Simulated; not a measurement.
# CH₄OTe (SMILES CO[TeH]): single points off equilibrium

Aim: energy, forces and dipole at a structure displaced at random from a GFN2-xTB minimum, from several density functionals.

Computed with an electronic-structure code, Gaussian basis. Level: single points in def2-TZVPP.

Core potentials replace the inner electrons past krypton, and spin-orbit coupling is left out. B3LYP uses VWN-RPA correlation.

1 further run of the same task is left out (set aside as unsound or not needed).

### Step 1. Starting geometry

SMILES `CO[TeH]`, 7 atoms, charge 0, spin multiplicity 1.

Atoms are counted from 1 here; the program's logs count them from 0.

Bond lengths: C1–O2 1.491 Å, C1–H4 1.111 Å, C1–H5 1.130 Å, C1–H6 1.157 Å, O2–Te3 2.022 Å, Te3–H7 1.759 Å. Angles: O2–C1–H4 115.5°, O2–C1–H5 113.9°, O2–C1–H6 103.6°, H4–C1–H5 105.6°, H4–C1–H6 102.9°, H5–C1–H6 115.0°, C1–O2–Te3 116.2°, O2–Te3–H7 94.0°.

Geometry (Å):

```xyz
7
CH4OTe
C    -0.49550    0.68220   -0.26230
O    -0.54870   -0.48250    0.66780
Te    0.56510   -2.08910    0.14960
H    -0.87840    0.49360   -1.28820
H     0.54020    1.11320   -0.39840
H    -1.27700    1.41580    0.17450
H     2.06230   -1.40400    0.76840
```

### Step 2. PBE0-D4/def2-TZVPP

run/in.yaml

```yaml
crystal:
  periodic: [false, false, false]
  atoms:
    - {symbol: C, position_ang: [-0.495500, 0.682200, -0.262300]}
    - {symbol: O, position_ang: [-0.548700, -0.482500, 0.667800]}
    - {symbol: Te, position_ang: [0.565100, -2.089100, 0.149600]}
    - {symbol: H, position_ang: [-0.878400, 0.493600, -1.288200]}
    - {symbol: H, position_ang: [0.540200, 1.113200, -0.398400]}
    - {symbol: H, position_ang: [-1.277000, 1.415800, 0.174500]}
    - {symbol: H, position_ang: [2.062300, -1.404000, 0.768400]}
basis:
  gaussian: {orbitals: def2-TZVPP}
hamiltonian: {xc: pbe0, dispersion: d4}
output: {forces: true, orbitals: {seedname: orbitals}}
```

The command line of these runs was not kept.

Standard output, shortened:

```text
Functional definition: PBE0
  name "PBE0"
  cite "Adamo & Barone, J. Chem. Phys. 110, 6158 (1999) doi:10.1063/1.478522"
  cite "Perdew, Burke & Ernzerhof, Phys. Rev. Lett. 77, 3865 (1996) doi:10.1103/PhysRevLett.77.3865"
  parent pbe
[...]
1005 factors; their error is unknown
[...]
mean field -10439.39933161 eV, -383.6408493577 hartree, gradient 2.7e-5 eV, S^2 0.000000; 0 other end points of the search recorded, 0 dependent functions left out
[...]
reference -10439.39936086 eV, -383.6408504327 hartree; 21, 21 occupied and 147, 147 virtual orbitals, 1005 factors
Total energy: -10439.49820129 eV, -383.6444827512 hartree
Atom 0 at    -0.495500     0.682200    -0.262300 Å, force    -0.955952     0.005235     0.865015 eV/Å
Atom 1 at    -0.548700    -0.482500     0.667800 Å, force     0.722688     0.831847    -1.843469 eV/Å
Atom 2 at     0.565100    -2.089100     0.149600 Å, force     0.458780     1.506940     0.681747 eV/Å
Atom 3 at    -0.878400     0.493600    -1.288200 Å, force     0.229419    -0.541632     0.549850 eV/Å
Atom 4 at     0.540200     1.113200    -0.398400 Å, force    -1.068525    -0.362153     0.620745 eV/Å
Atom 5 at    -1.277000     1.415800     0.174500 Å, force     1.645715    -0.910700    -0.421638 eV/Å
Atom 6 at     2.062300    -1.404000     0.768400 Å, force    -1.032124    -0.529536    -0.452250 eV/Å
Dipole moment:     0.143812     0.043010    -0.268438 e Å
```

Run time: 3 s. Hardware: 4 threads, shared host; peak memory 0.35 GiB.

### Step 3. wB97M-V/def2-TZVPP

Edit run/in.yaml of step 2 so:

```diff
@@ -12,3 +12,3 @@
   gaussian: {orbitals: def2-TZVPP}
-hamiltonian: {xc: pbe0, dispersion: d4}
-output: {forces: true, orbitals: {seedname: orbitals}}
+hamiltonian: {xc: {name: wB97M-V}}
+output: {forces: true}
```

The log in run was not kept; the run's report gives a total energy of -10440.531935 eV.

Run time: 6.5 s. Hardware: 4 threads, shared host; peak memory 0.46 GiB.

### Step 4. r2SCAN-D4/def2-TZVPP

Edit run/in.yaml of step 3 so:

```diff
@@ -12,3 +12,3 @@
   gaussian: {orbitals: def2-TZVPP}
-hamiltonian: {xc: {name: wB97M-V}}
+hamiltonian: {xc: r2scan, dispersion: d4}
 output: {forces: true}
```

The log in run was not kept; the run's report gives a total energy of -10443.897294 eV.

Wall time 2.6 s (4 threads, shared host); peak memory 0.21 GiB.

### Step 5. PBE-D4/def2-TZVPP

Edit run/in.yaml of step 4 so:

```diff
@@ -12,3 +12,3 @@
   gaussian: {orbitals: def2-TZVPP}
-hamiltonian: {xc: r2scan, dispersion: d4}
+hamiltonian: {xc: pbe, dispersion: d4}
 output: {forces: true}
```

Standard output, shortened:

```text
Functional definition: PBE
  name "PBE"
[... 2 set-up lines as earlier in the session ...]
[...]
953 factors; their error is unknown
[...]
mean field -10438.99843483 eV, -383.6261166726 hartree, gradient 2.5e-5 eV, S^2 0.000000; 0 other end points of the search recorded, 0 dependent functions left out
[...]
reference -10438.99847430 eV, -383.6261181233 hartree; 21, 21 occupied and 147, 147 virtual orbitals, 953 factors
Total energy: -10439.11604483 eV, -383.6304387604 hartree
Atom 0 at    -0.495500     0.682200    -0.262300 Å, force    -0.857751     0.177235     0.680492 eV/Å
Atom 1 at    -0.548700    -0.482500     0.667800 Å, force     0.312194     0.890164    -1.279346 eV/Å
Atom 2 at     0.565100    -2.089100     0.149600 Å, force     0.549036     0.875433     0.415958 eV/Å
Atom 3 at    -0.878400     0.493600    -1.288200 Å, force     0.134650    -0.531154     0.289574 eV/Å
Atom 4 at     0.540200     1.113200    -0.398400 Å, force    -0.817110    -0.241656     0.554501 eV/Å
Atom 5 at    -1.277000     1.415800     0.174500 Å, force     1.429586    -0.751771    -0.317104 eV/Å
Atom 6 at     2.062300    -1.404000     0.768400 Å, force    -0.750605    -0.418251    -0.344076 eV/Å
Dipole moment:     0.114762     0.053931    -0.254507 e Å
```

Run time: 1.8 s. Hardware: 4 threads, shared host; peak memory 0.19 GiB.

### Step 6. BLYP-D4/def2-TZVPP

Edit run/in.yaml of step 5 so:

```diff
@@ -12,3 +12,3 @@
   gaussian: {orbitals: def2-TZVPP}
-hamiltonian: {xc: pbe, dispersion: d4}
+hamiltonian: {xc: {name: BLYP}, dispersion: d4}
 output: {forces: true}
```

Standard output, shortened:

```text
Functional definition: BLYP
  name "BLYP"
  cite "Becke, Phys. Rev. A 38, 3098 (1988) doi:10.1103/PhysRevA.38.3098"
  cite "Lee, Yang & Parr, Phys. Rev. B 37, 785 (1988) doi:10.1103/PhysRevB.37.785"
[...]
953 factors; their error is unknown
[...]
mean field -10440.65764790 eV, -383.6870916283 hartree, gradient 2.6e-5 eV, S^2 0.000000; 0 other end points of the search recorded, 0 dependent functions left out
[...]
reference -10440.65798035 eV, -383.6871038456 hartree; 21, 21 occupied and 147, 147 virtual orbitals, 953 factors
Total energy: -10440.91988372 eV, -383.6967286172 hartree
Atom 0 at    -0.495500     0.682200    -0.262300 Å, force    -0.911482     0.506843     0.458997 eV/Å
Atom 1 at    -0.548700    -0.482500     0.667800 Å, force     0.178740     0.867318    -1.070456 eV/Å
Atom 2 at     0.565100    -2.089100     0.149600 Å, force     0.653127     0.558119     0.349545 eV/Å
Atom 3 at    -0.878400     0.493600    -1.288200 Å, force     0.161424    -0.526542     0.346484 eV/Å
Atom 4 at     0.540200     1.113200    -0.398400 Å, force    -0.863316    -0.258573     0.565915 eV/Å
Atom 5 at    -1.277000     1.415800     0.174500 Å, force     1.459796    -0.754602    -0.331917 eV/Å
Atom 6 at     2.062300    -1.404000     0.768400 Å, force    -0.678289    -0.392564    -0.318567 eV/Å
Dipole moment:     0.110965     0.039901    -0.264794 e Å
```

Wall time 2 s (4 threads, shared host); peak memory 0.2 GiB.

### Step 7. B3LYP-D4/def2-TZVPP

Edit run/in.yaml of step 6 so:

```diff
@@ -12,3 +12,3 @@
   gaussian: {orbitals: def2-TZVPP}
-hamiltonian: {xc: {name: BLYP}, dispersion: d4}
+hamiltonian: {xc: {name: B3LYP}, dispersion: d4}
 output: {forces: true}
```

The log in run was not kept; the run's report gives a total energy of -10445.570777 eV.

Wall time 2.5 s (4 threads, shared host); peak memory 0.36 GiB.

### Step 8. Comparison

```csv
method,RMS force component (eV/Å),dipole (D)
PBE0-D4,0.894,1.48
wB97M-V,0.913,1.53
r2SCAN-D4,0.817,1.42
PBE-D4,0.689,1.37
BLYP-D4,0.661,1.39
B3LYP-D4,0.826,1.49
```

Times, from a shared host:

```csv
method,time
PBE0-D4,3 s
wB97M-V,6.5 s
r2SCAN-D4,2.6 s
PBE-D4,1.8 s
BLYP-D4,2 s
B3LYP-D4,2.5 s
```

### Step 9. Results

```
              quantity                                 value
   RMS force component  0.661 to 0.913 eV/Å over the methods
HOMO and LUMO, PBE0-D4                    -6.39 and -1.97 eV
```

No sound CCSD(T) forces are at hand. Among the functionals the RMS force differs by up to 38 %.
